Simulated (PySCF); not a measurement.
# Cl2H2O2Zr: a look at the electrons, part 3 of 3

For Cl2H2O2Zr, the scripts below analyse its density (charges, bond critical points, surface potential), see where an electron leaves and enters and measure its response to a uniform field.

PySCF 2.14.0; Gaussian basis, gas phase. The steps go on from the part before.

### Step 6. Response to an electric field (B3LYP/def2-svpd)

input.py

```python
import numpy as np
from pyscf import gto, scf, dft
from pyscf.scf import atom_ks, atom_hf
from scipy.linalg import block_diag

def solve(mol, dm0=None, hcore=None):
    mf = (dft.UKS if mol.spin else dft.RKS)(mol, xc='b3lyp')
    mf.grids.level = 3
    mf = mf.density_fit(auxbasis='def2-universal-jkfit')
    mf.conv_tol, mf.max_cycle = 1e-8, 80
    if hcore is not None:
        mf.get_hcore = lambda *args: hcore
    mf.kernel(dm0)
    if not mf.converged:
        mf = mf.newton().run(mf.mo_coeff, mf.mo_occ, max_cycle=30)
    assert mf.converged, 'SCF not converged'
    return mf

mol = gto.M(atom='''
O     -0.02487    -1.30745     1.56090
Zr    -0.00336    -0.32905    -0.00001
O     -0.03183    -1.30702    -1.56108
Cl    -1.72230     1.15650     0.00185
Cl     1.76471     1.09804    -0.00173
H     -0.06198    -2.12495     2.06509
H     -0.07119    -2.12438    -2.06533
''', basis='def2-svpd', ecp={'Zr': 'def2-svpd'}, charge=0, spin=0, verbose=4)
field = np.array([0.004, 0.0, 0.0])  # atomic units
mol.set_common_orig(mol.atom_charges() @ mol.atom_coords() / mol.atom_charges().sum())
mf = solve(mol)
out = dict(dm0=mf.make_rdm1(), d0=mf.dip_moment(unit='AU'), e0=mf.e_tot)
for name, sign in (('p', 1), ('m', -1)):
    h = mf.get_hcore() + sign * np.einsum('x,xij->ij', field, mol.intor('int1e_r'))
    mi = solve(mol, mf.make_rdm1(), h)
    out.update({'dm' + name: mi.make_rdm1(), 'd' + name: mi.dip_moment(unit='AU'), 'e' + name: mi.e_tot})
# spherically averaged free atoms, for the promolecule
atom_ks.AtomSphAverageRKS.init_guess_by_vsap = lambda self, mol=None: self.init_guess_by_minao(mol)  # core potentials
atm = atom_ks.get_atm_nrks(mol, xc='b3lyp')
pro = block_diag(*[(atm[a[0]][2] * atm[a[0]][3]) @ atm[a[0]][2].T for a in mol._atom])
np.savez('result.npz', pro=pro, **out)
```

On the command line:

```
$ OMP_NUM_THREADS=1 python input.py
```

Log:

```text
[ENV] PYSCF_TMPDIR <dir>
[ENV] PYSCF_MAX_MEMORY 2200
[INPUT] verbose = 4
[INPUT] num. atoms = 7
[INPUT] num. electrons = 64
[INPUT] charge = 0
[INPUT] spin (= nelec alpha-beta = 2S) = 0
[INPUT] symmetry False subgroup None
[INPUT] Mole.unit = angstrom
[INPUT] Symbol           X                Y                Z      unit          X                Y                Z       unit  Magmom
[INPUT]  1 O     -0.024870000000  -1.307450000000   1.560900000000 AA   -0.046997488718  -2.470722421563   2.949673507834 Bohr   0.0
[INPUT]  2 Zr    -0.003360000000  -0.329050000000  -0.000010000000 AA   -0.006349479779  -0.621814381288  -0.000018897261 Bohr   0.0
[INPUT]  3 O     -0.031830000000  -1.307020000000  -1.561080000000 AA   -0.060149982545  -2.469909839329  -2.950013658536 Bohr   0.0
[INPUT]  4 Cl    -1.722300000000   1.156500000000   0.001850000000 AA   -3.254675304338   2.185468263059   0.003495993330 Bohr   0.0
[INPUT]  5 Cl     1.764710000000   1.098040000000  -0.001730000000 AA    3.334818589281   2.074994873817  -0.003269226195 Bohr   0.0
[INPUT]  6 H     -0.061980000000  -2.124950000000   2.065090000000 AA   -0.117125225201  -4.015573528395   3.902454522578 Bohr   0.0
[INPUT]  7 H     -0.071190000000  -2.124380000000  -2.065330000000 AA   -0.134529602808  -4.014496384504  -3.902908056848 Bohr   0.0

nuclear repulsion = 314.472956872185
number of shells = 60
number of NR pGTOs = 236
number of NR cGTOs = 150
basis = def2-svpd
ecp = {'Zr': 'def2-svpd'}

******** <class 'pyscf.df.df_jk.DFRKS'> ********
method = DFRKS
initial guess = minao
damping factor = 0
level_shift factor = 0
DIIS = <class 'pyscf.scf.diis.CDIIS'>
diis_start_cycle = 1
diis_space = 8
diis_damp = 0
SCF conv_tol = 1e-08
SCF conv_tol_grad = None
SCF max_cycles = 80
direct_scf = False
XC library pyscf.dft.libxc version 7.0.0
    S. Lehtola, C. Steigemann, M. J.T. Oliveira, and M. A.L. Marques.,  SoftwareX 7, 1–5 (2018)
XC functionals = b3lyp
    P. J. Stephens, F. J. Devlin, C. F. Chabalowski, and M. J. Frisch.,  J. Phys. Chem. 98, 11623 (1994)
radial grids:
    Treutler-Ahlrichs [JCP 102, 346 (1995); DOI:10.1063/1.469408] (M4) radial grids

becke partition: Becke, JCP 88, 2547 (1988); DOI:10.1063/1.454033
pruning grids: <function nwchem_prune at 0xe420d75e7600>
grids dens level: 3
symmetrized grids: False
atomic radii adjust function: <function treutler_atomic_radii_adjust at 0xe420d7620540>
small_rho_cutoff = 0
Set gradient conv threshold to 0.0001
Initial guess from minao.
tot grids = 107936
******** <class 'pyscf.df.df.DF'> ********
auxbasis = def2-universal-jkfit
init E= -1113.07958040479
  HOMO = -0.538679626515832  LUMO = -0.41474443563609  gap/eV = 3.37245
cycle= 1 E= -1118.30983625451  delta_E= -5.23  |g|= 1.72  |ddm|= 6.34
  HOMO = -0.0689257570819069  LUMO = 0.00962995181443822  gap/eV = 2.13761
cycle= 2 E= -1117.21859035532  delta_E= 1.09  |g|= 2.72  |ddm|= 5.47
  HOMO = -0.324673088669009  LUMO = -0.0316191334651003  gap/eV = 7.97440
cycle= 3 E= -1118.99929787734  delta_E= -1.78  |g|= 0.486  |ddm|= 2.75
  HOMO = -0.316269116173027  LUMO = -0.0702896993844113  gap/eV = 6.69344
cycle= 4 E= -1119.01137491042  delta_E= -0.0121  |g|= 0.441  |ddm|= 1.25
  HOMO = -0.312447369806377  LUMO = -0.0459043662130569  gap/eV = 7.25300
cycle= 5 E= -1119.053319947  delta_E= -0.0419  |g|= 0.0194  |ddm|= 0.441
  HOMO = -0.315359699351923  LUMO = -0.0451884836429902  gap/eV = 7.35173
cycle= 6 E= -1119.05340198821  delta_E= -8.2e-05  |g|= 0.00841  |ddm|= 0.0516
  HOMO = -0.314242142038254  LUMO = -0.0449062823360676  gap/eV = 7.32900
cycle= 7 E= -1119.05341874512  delta_E= -1.68e-05  |g|= 0.00153  |ddm|= 0.018
  HOMO = -0.314539951302652  LUMO = -0.0450502357868835  gap/eV = 7.33319
cycle= 8 E= -1119.05341933259  delta_E= -5.87e-07  |g|= 0.000321  |ddm|= 0.00426
  HOMO = -0.314498231632787  LUMO = -0.0450475159315175  gap/eV = 7.33213
cycle= 9 E= -1119.05341936619  delta_E= -3.36e-08  |g|= 7.09e-05  |ddm|= 0.000608
  HOMO = -0.314501487424741  LUMO = -0.045049021429245  gap/eV = 7.33218
cycle= 10 E= -1119.05341936734  delta_E= -1.15e-09  |g|= 1.54e-05  |ddm|= 8.8e-05
  HOMO = -0.314501153435996  LUMO = -0.045049265797503  gap/eV = 7.33216
Extra cycle  E= -1119.05341936726  delta_E= 7.64e-11  |g|= 2.59e-05  |ddm|= 5.54e-05
converged SCF energy = -1119.05341936726
Dipole moment(X, Y, Z, A.U.): -0.05781, -1.96296, -0.00005

******** <class 'pyscf.df.df_jk.DFRKS'> ********
method = DFRKS
initial guess = minao
damping factor = 0
level_shift factor = 0
DIIS = <class 'pyscf.scf.diis.CDIIS'>
diis_start_cycle = 1
diis_space = 8
diis_damp = 0
SCF conv_tol = 1e-08
SCF conv_tol_grad = None
SCF max_cycles = 80
direct_scf = False
XC library pyscf.dft.libxc version 7.0.0
    S. Lehtola, C. Steigemann, M. J.T. Oliveira, and M. A.L. Marques.,  SoftwareX 7, 1–5 (2018)
XC functionals = b3lyp
    P. J. Stephens, F. J. Devlin, C. F. Chabalowski, and M. J. Frisch.,  J. Phys. Chem. 98, 11623 (1994)
radial grids:
    Treutler-Ahlrichs [JCP 102, 346 (1995); DOI:10.1063/1.469408] (M4) radial grids

becke partition: Becke, JCP 88, 2547 (1988); DOI:10.1063/1.454033
pruning grids: <function nwchem_prune at 0xe420d75e7600>
grids dens level: 3
symmetrized grids: False
atomic radii adjust function: <function treutler_atomic_radii_adjust at 0xe420d7620540>
small_rho_cutoff = 0
Overwritten attributes  get_hcore  of <class 'pyscf.df.df_jk.DFRKS'>
Set gradient conv threshold to 0.0001
tot grids = 107936
******** <class 'pyscf.df.df.DF'> ********
auxbasis = def2-universal-jkfit
init E= -1119.05318811347
  HOMO = -0.310510479174584  LUMO = -0.0459108592193105  gap/eV = 7.20012
cycle= 1 E= -1119.05351388326  delta_E= -0.000326  |g|= 0.0297  |ddm|= 0.094
  HOMO = -0.314784899525428  LUMO = -0.0452442318987019  gap/eV = 7.33458
cycle= 2 E= -1119.05341170846  delta_E= 0.000102  |g|= 0.036  |ddm|= 0.0973
  HOMO = -0.313154846310423  LUMO = -0.0457018548719801  gap/eV = 7.27777
cycle= 3 E= -1119.05380597606  delta_E= -0.000394  |g|= 0.0035  |ddm|= 0.0577
  HOMO = -0.313272131224171  LUMO = -0.0455172325428864  gap/eV = 7.28598
cycle= 4 E= -1119.05380884815  delta_E= -2.87e-06  |g|= 0.000987  |ddm|= 0.00703
  HOMO = -0.313242530145467  LUMO = -0.0456102119465789  gap/eV = 7.28265
cycle= 5 E= -1119.05380910731  delta_E= -2.59e-07  |g|= 0.000314  |ddm|= 0.00183
  HOMO = -0.313232550200202  LUMO = -0.0455964525132851  gap/eV = 7.28275
cycle= 6 E= -1119.05380913237  delta_E= -2.51e-08  |g|= 9.65e-05  |ddm|= 0.000533
  HOMO = -0.313233893954602  LUMO = -0.0455937659684212  gap/eV = 7.28286
cycle= 7 E= -1119.05380913412  delta_E= -1.74e-09  |g|= 2.77e-05  |ddm|= 0.000122
  HOMO = -0.313232318334001  LUMO = -0.0455956554615424  gap/eV = 7.28276
Extra cycle  E= -1119.0538091338  delta_E= 3.17e-10  |g|= 4.81e-05  |ddm|= 8.17e-05
converged SCF energy = -1119.0538091338
Dipole moment(X, Y, Z, A.U.):  0.25277, -1.96148, -0.00003

******** <class 'pyscf.df.df_jk.DFRKS'> ********
method = DFRKS
initial guess = minao
damping factor = 0
level_shift factor = 0
DIIS = <class 'pyscf.scf.diis.CDIIS'>
diis_start_cycle = 1
diis_space = 8
diis_damp = 0
SCF conv_tol = 1e-08
SCF conv_tol_grad = None
SCF max_cycles = 80
direct_scf = False
XC library pyscf.dft.libxc version 7.0.0
    S. Lehtola, C. Steigemann, M. J.T. Oliveira, and M. A.L. Marques.,  SoftwareX 7, 1–5 (2018)
XC functionals = b3lyp
    P. J. Stephens, F. J. Devlin, C. F. Chabalowski, and M. J. Frisch.,  J. Phys. Chem. 98, 11623 (1994)
...
cycle= 2 E= -1119.05387706059  delta_E= 0.000101  |g|= 0.0359  |ddm|= 0.0969
  HOMO = -0.313266758150494  LUMO = -0.0456171547636656  gap/eV = 7.28312
cycle= 3 E= -1119.05426842753  delta_E= -0.000391  |g|= 0.00351  |ddm|= 0.0574
  HOMO = -0.313381806901964  LUMO = -0.045439259833097  gap/eV = 7.29109
cycle= 4 E= -1119.05427126571  delta_E= -2.84e-06  |g|= 0.00105  |ddm|= 0.007
  HOMO = -0.313357890520242  LUMO = -0.0455278449161727  gap/eV = 7.28803
cycle= 5 E= -1119.05427154323  delta_E= -2.78e-07  |g|= 0.000321  |ddm|= 0.00181
  HOMO = -0.31334480959871  LUMO = -0.0455174637120457  gap/eV = 7.28795
cycle= 6 E= -1119.05427156813  delta_E= -2.49e-08  |g|= 9.28e-05  |ddm|= 0.000522
  HOMO = -0.313347078586786  LUMO = -0.0455132233708833  gap/eV = 7.28813
cycle= 7 E= -1119.05427156986  delta_E= -1.74e-09  |g|= 2.71e-05  |ddm|= 0.000129
  HOMO = -0.313345431229105  LUMO = -0.0455162859788287  gap/eV = 7.28800
Extra cycle  E= -1119.05427156956  delta_E= 3.06e-10  |g|= 4.55e-05  |ddm|= 8.66e-05
converged SCF energy = -1119.05427156956
Dipole moment(X, Y, Z, A.U.): -0.36831, -1.96231, -0.00010
Spherically averaged atomic KS for {'Zr', 'O', 'Cl', 'H'}

******** <class 'pyscf.scf.atom_ks.AtomSphAverageRKS'> ********
method = AtomSphAverageRKS
initial guess = vsap
damping factor = 0
level_shift factor = 0
diis_start_cycle = 1
diis_space = 12
SCF conv_tol = 1e-09
SCF conv_tol_grad = None
SCF max_cycles = 50
direct_scf = True
direct_scf_tol = 1e-13
XC library pyscf.dft.libxc version 7.0.0
    S. Lehtola, C. Steigemann, M. J.T. Oliveira, and M. A.L. Marques.,  SoftwareX 7, 1–5 (2018)
XC functionals = b3lyp
    P. J. Stephens, F. J. Devlin, C. F. Chabalowski, and M. J. Frisch.,  J. Phys. Chem. 98, 11623 (1994)
radial grids:
    Treutler-Ahlrichs [JCP 102, 346 (1995); DOI:10.1063/1.469408] (M4) radial grids

becke partition: Becke, JCP 88, 2547 (1988); DOI:10.1063/1.454033
pruning grids: <function nwchem_prune at 0xe420d75e7600>
grids dens level: 3
symmetrized grids: False
atomic radii adjust function: <function treutler_atomic_radii_adjust at 0xe420d7620540>
User specified grid scheme (100, 434)
small_rho_cutoff = 0
Set gradient conv threshold to 3.16228e-05
tot grids = 24752
init E= 239.623743136435
cycle= 1 E= 239.617719240243  delta_E= -0.00602  |g|=    0  |ddm|= 0.0828
cycle= 2 E= 239.617710414876  delta_E= -8.83e-06  |g|=    0  |ddm|= 0.0665
cycle= 3 E= 239.61711247668  delta_E= -0.000598  |g|=    0  |ddm|= 0.0333
cycle= 4 E= 239.617112476368  delta_E= -3.12e-10  |g|=    0  |ddm|= 0.000127
Extra cycle  E= 239.617112476371  delta_E= 3.41e-12  |g|=    0  |ddm|= 0.000111
Atomic HF for atom  O  converged. SCF energy = 239.617112476371

******** <class 'pyscf.scf.atom_ks.AtomSphAverageRKS'> ********
method = AtomSphAverageRKS
initial guess = vsap
damping factor = 0
level_shift factor = 0
diis_start_cycle = 1
diis_space = 12
SCF conv_tol = 1e-09
SCF conv_tol_grad = None
SCF max_cycles = 50
direct_scf = True
direct_scf_tol = 1e-13
XC library pyscf.dft.libxc version 7.0.0
    S. Lehtola, C. Steigemann, M. J.T. Oliveira, and M. A.L. Marques.,  SoftwareX 7, 1–5 (2018)
XC functionals = b3lyp
    P. J. Stephens, F. J. Devlin, C. F. Chabalowski, and M. J. Frisch.,  J. Phys. Chem. 98, 11623 (1994)
radial grids:
    Treutler-Ahlrichs [JCP 102, 346 (1995); DOI:10.1063/1.469408] (M4) radial grids

becke partition: Becke, JCP 88, 2547 (1988); DOI:10.1063/1.454033
pruning grids: <function nwchem_prune at 0xe420d75e7600>
grids dens level: 3
symmetrized grids: False
atomic radii adjust function: <function treutler_atomic_radii_adjust at 0xe420d7620540>
User specified grid scheme (100, 434)
small_rho_cutoff = 0
Set gradient conv threshold to 3.16228e-05
tot grids = 23792
init E= 273.629167172802
cycle= 1 E= 267.758502313398  delta_E= -5.87  |g|=    0  |ddm|=  2.9
cycle= 2 E= 267.733180519562  delta_E= -0.0253  |g|=    0  |ddm|= 3.04
cycle= 3 E= 267.660822039278  delta_E= -0.0724  |g|=    0  |ddm|= 1.19
cycle= 4 E= 267.660402173861  delta_E= -0.00042  |g|=    0  |ddm|= 0.331
cycle= 5 E= 267.659664651871  delta_E= -0.000738  |g|=    0  |ddm|= 0.136
cycle= 6 E= 267.65965960085  delta_E= -5.05e-06  |g|=    0  |ddm|= 0.0323
cycle= 7 E= 267.659650826196  delta_E= -8.77e-06  |g|=    0  |ddm|= 0.015
cycle= 8 E= 267.659650773848  delta_E= -5.23e-08  |g|=    0  |ddm|= 0.00318
cycle= 9 E= 267.659650682879  delta_E= -9.1e-08  |g|=    0  |ddm|= 0.00153
cycle= 10 E= 267.659650682348  delta_E= -5.31e-10  |g|=    0  |ddm|= 0.000314
Extra cycle  E= 267.659650682009  delta_E= -3.39e-10  |g|=    0  |ddm|= 0.000248
Atomic HF for atom  Zr  converged. SCF energy = 267.659650682009

******** <class 'pyscf.scf.atom_ks.AtomSphAverageRKS'> ********
method = AtomSphAverageRKS
initial guess = vsap
damping factor = 0
level_shift factor = 0
diis_start_cycle = 1
diis_space = 12
SCF conv_tol = 1e-09
SCF conv_tol_grad = None
SCF max_cycles = 50
direct_scf = True
direct_scf_tol = 1e-13
XC library pyscf.dft.libxc version 7.0.0
    S. Lehtola, C. Steigemann, M. J.T. Oliveira, and M. A.L. Marques.,  SoftwareX 7, 1–5 (2018)
XC functionals = b3lyp
    P. J. Stephens, F. J. Devlin, C. F. Chabalowski, and M. J. Frisch.,  J. Phys. Chem. 98, 11623 (1994)
radial grids:
    Treutler-Ahlrichs [JCP 102, 346 (1995); DOI:10.1063/1.469408] (M4) radial grids

becke partition: Becke, JCP 88, 2547 (1988); DOI:10.1063/1.454033
pruning grids: <function nwchem_prune at 0xe420d75e7600>
grids dens level: 3
symmetrized grids: False
atomic radii adjust function: <function treutler_atomic_radii_adjust at 0xe420d7620540>
User specified grid scheme (100, 434)
small_rho_cutoff = 0
Set gradient conv threshold to 3.16228e-05
tot grids = 23744
init E= -145.464677415394
cycle= 1 E= -145.497285490052  delta_E= -0.0326  |g|=    0  |ddm|= 0.126
cycle= 2 E= -145.497303937375  delta_E= -1.84e-05  |g|=    0  |ddm|= 0.00857
cycle= 3 E= -145.49730429565  delta_E= -3.58e-07  |g|=    0  |ddm|= 0.00307
cycle= 4 E= -145.497304551301  delta_E= -2.56e-07  |g|=    0  |ddm|= 0.0017
cycle= 5 E= -145.497304564649  delta_E= -1.33e-08  |g|=    0  |ddm|= 0.000711
cycle= 6 E= -145.497304578789  delta_E= -1.41e-08  |g|=    0  |ddm|= 0.000354
cycle= 7 E= -145.497304579241  delta_E= -4.53e-10  |g|=    0  |ddm|= 3.43e-05
Extra cycle  E= -145.497304579281  delta_E= -3.98e-11  |g|=    0  |ddm|= 3.86e-05
Atomic HF for atom  Cl  converged. SCF energy = -145.497304579281

******** <class 'pyscf.scf.atom_ks.AtomSphAverageRKS'> ********
method = AtomSphAverageRKS
initial guess = vsap
damping factor = 0
level_shift factor = 0
diis_start_cycle = 1
diis_space = 12
SCF conv_tol = 1e-09
SCF conv_tol_grad = None
SCF max_cycles = 50
direct_scf = True
direct_scf_tol = 1e-13
XC library pyscf.dft.libxc version 7.0.0
    S. Lehtola, C. Steigemann, M. J.T. Oliveira, and M. A.L. Marques.,  SoftwareX 7, 1–5 (2018)
XC functionals = b3lyp
    P. J. Stephens, F. J. Devlin, C. F. Chabalowski, and M. J. Frisch.,  J. Phys. Chem. 98, 11623 (1994)
radial grids:
    Treutler-Ahlrichs [JCP 102, 346 (1995); DOI:10.1063/1.469408] (M4) radial grids

becke partition: Becke, JCP 88, 2547 (1988); DOI:10.1063/1.454033
pruning grids: <function nwchem_prune at 0xe420d75e7600>
grids dens level: 3
symmetrized grids: False
atomic radii adjust function: <function treutler_atomic_radii_adjust at 0xe420d7620540>
User specified grid scheme (100, 434)
small_rho_cutoff = 0
Set gradient conv threshold to 3.16228e-05
tot grids = 26240
init E= 314.039688892516
cycle= 1 E= 314.027303985143  delta_E= -0.0124  |g|=    0  |ddm|= 0.278
cycle= 2 E= 314.02712776943  delta_E= -0.000176  |g|=    0  |ddm|= 0.0332
cycle= 3 E= 314.02712558357  delta_E= -2.19e-06  |g|=    0  |ddm|= 0.00369
cycle= 4 E= 314.027125555668  delta_E= -2.79e-08  |g|=    0  |ddm|= 0.000417
cycle= 5 E= 314.027125555313  delta_E= -3.55e-10  |g|=    0  |ddm|= 4.71e-05
Extra cycle  E= 314.027125555309  delta_E= -4.49e-12  |g|=    0  |ddm|= 5.31e-06
Atomic HF for atom  H  converged. SCF energy = 314.027125555309
```

Run time: 49 s. Hardware: 1 thread of Arm Neoverse V1, shared host; peak memory 0.72 GiB.

### Step 7. Analysis of result.npz

Change of the density in a field of 0.21 V/Å.

The induced dipole is 0.79 D (along the field); α along this axis, from the fields in both directions, is 78 bohr³ (11.5 Å³).

Electrons gather most on Cl4 (Hirshfeld charge changes by −0.019 e) and leave Cl5 most (+0.020 e); 0.060 electrons are displaced in all.

### Step 8. Outcome

This closing draws on all 3 parts.

```
                                        quantity            value
                 dipole moment (B3LYP/def2-svpd)           4.99 D
                    HOMO, LUMO (B3LYP/def2-svpd)  -8.56, -1.23 eV
    vertical ionisation energy (B3LYP/def2-svpd)         10.82 eV
polarisability along the field (B3LYP/def2-svpd)       77.6 bohr³
```

**Reading.** At B3LYP/def2-svpd: The highest Hirshfeld charge is on Zr2 (+0.70 e), the lowest on O1 and O3 (−0.34 e). The ionisation energy from two SCF runs, 10.82 eV, lies 2.3 eV above −ε(HOMO) = 8.56 eV of the same level, B3LYP/def2-svpd, since self-interaction lifts this functional's HOMO. The geometry was not optimised at these levels.
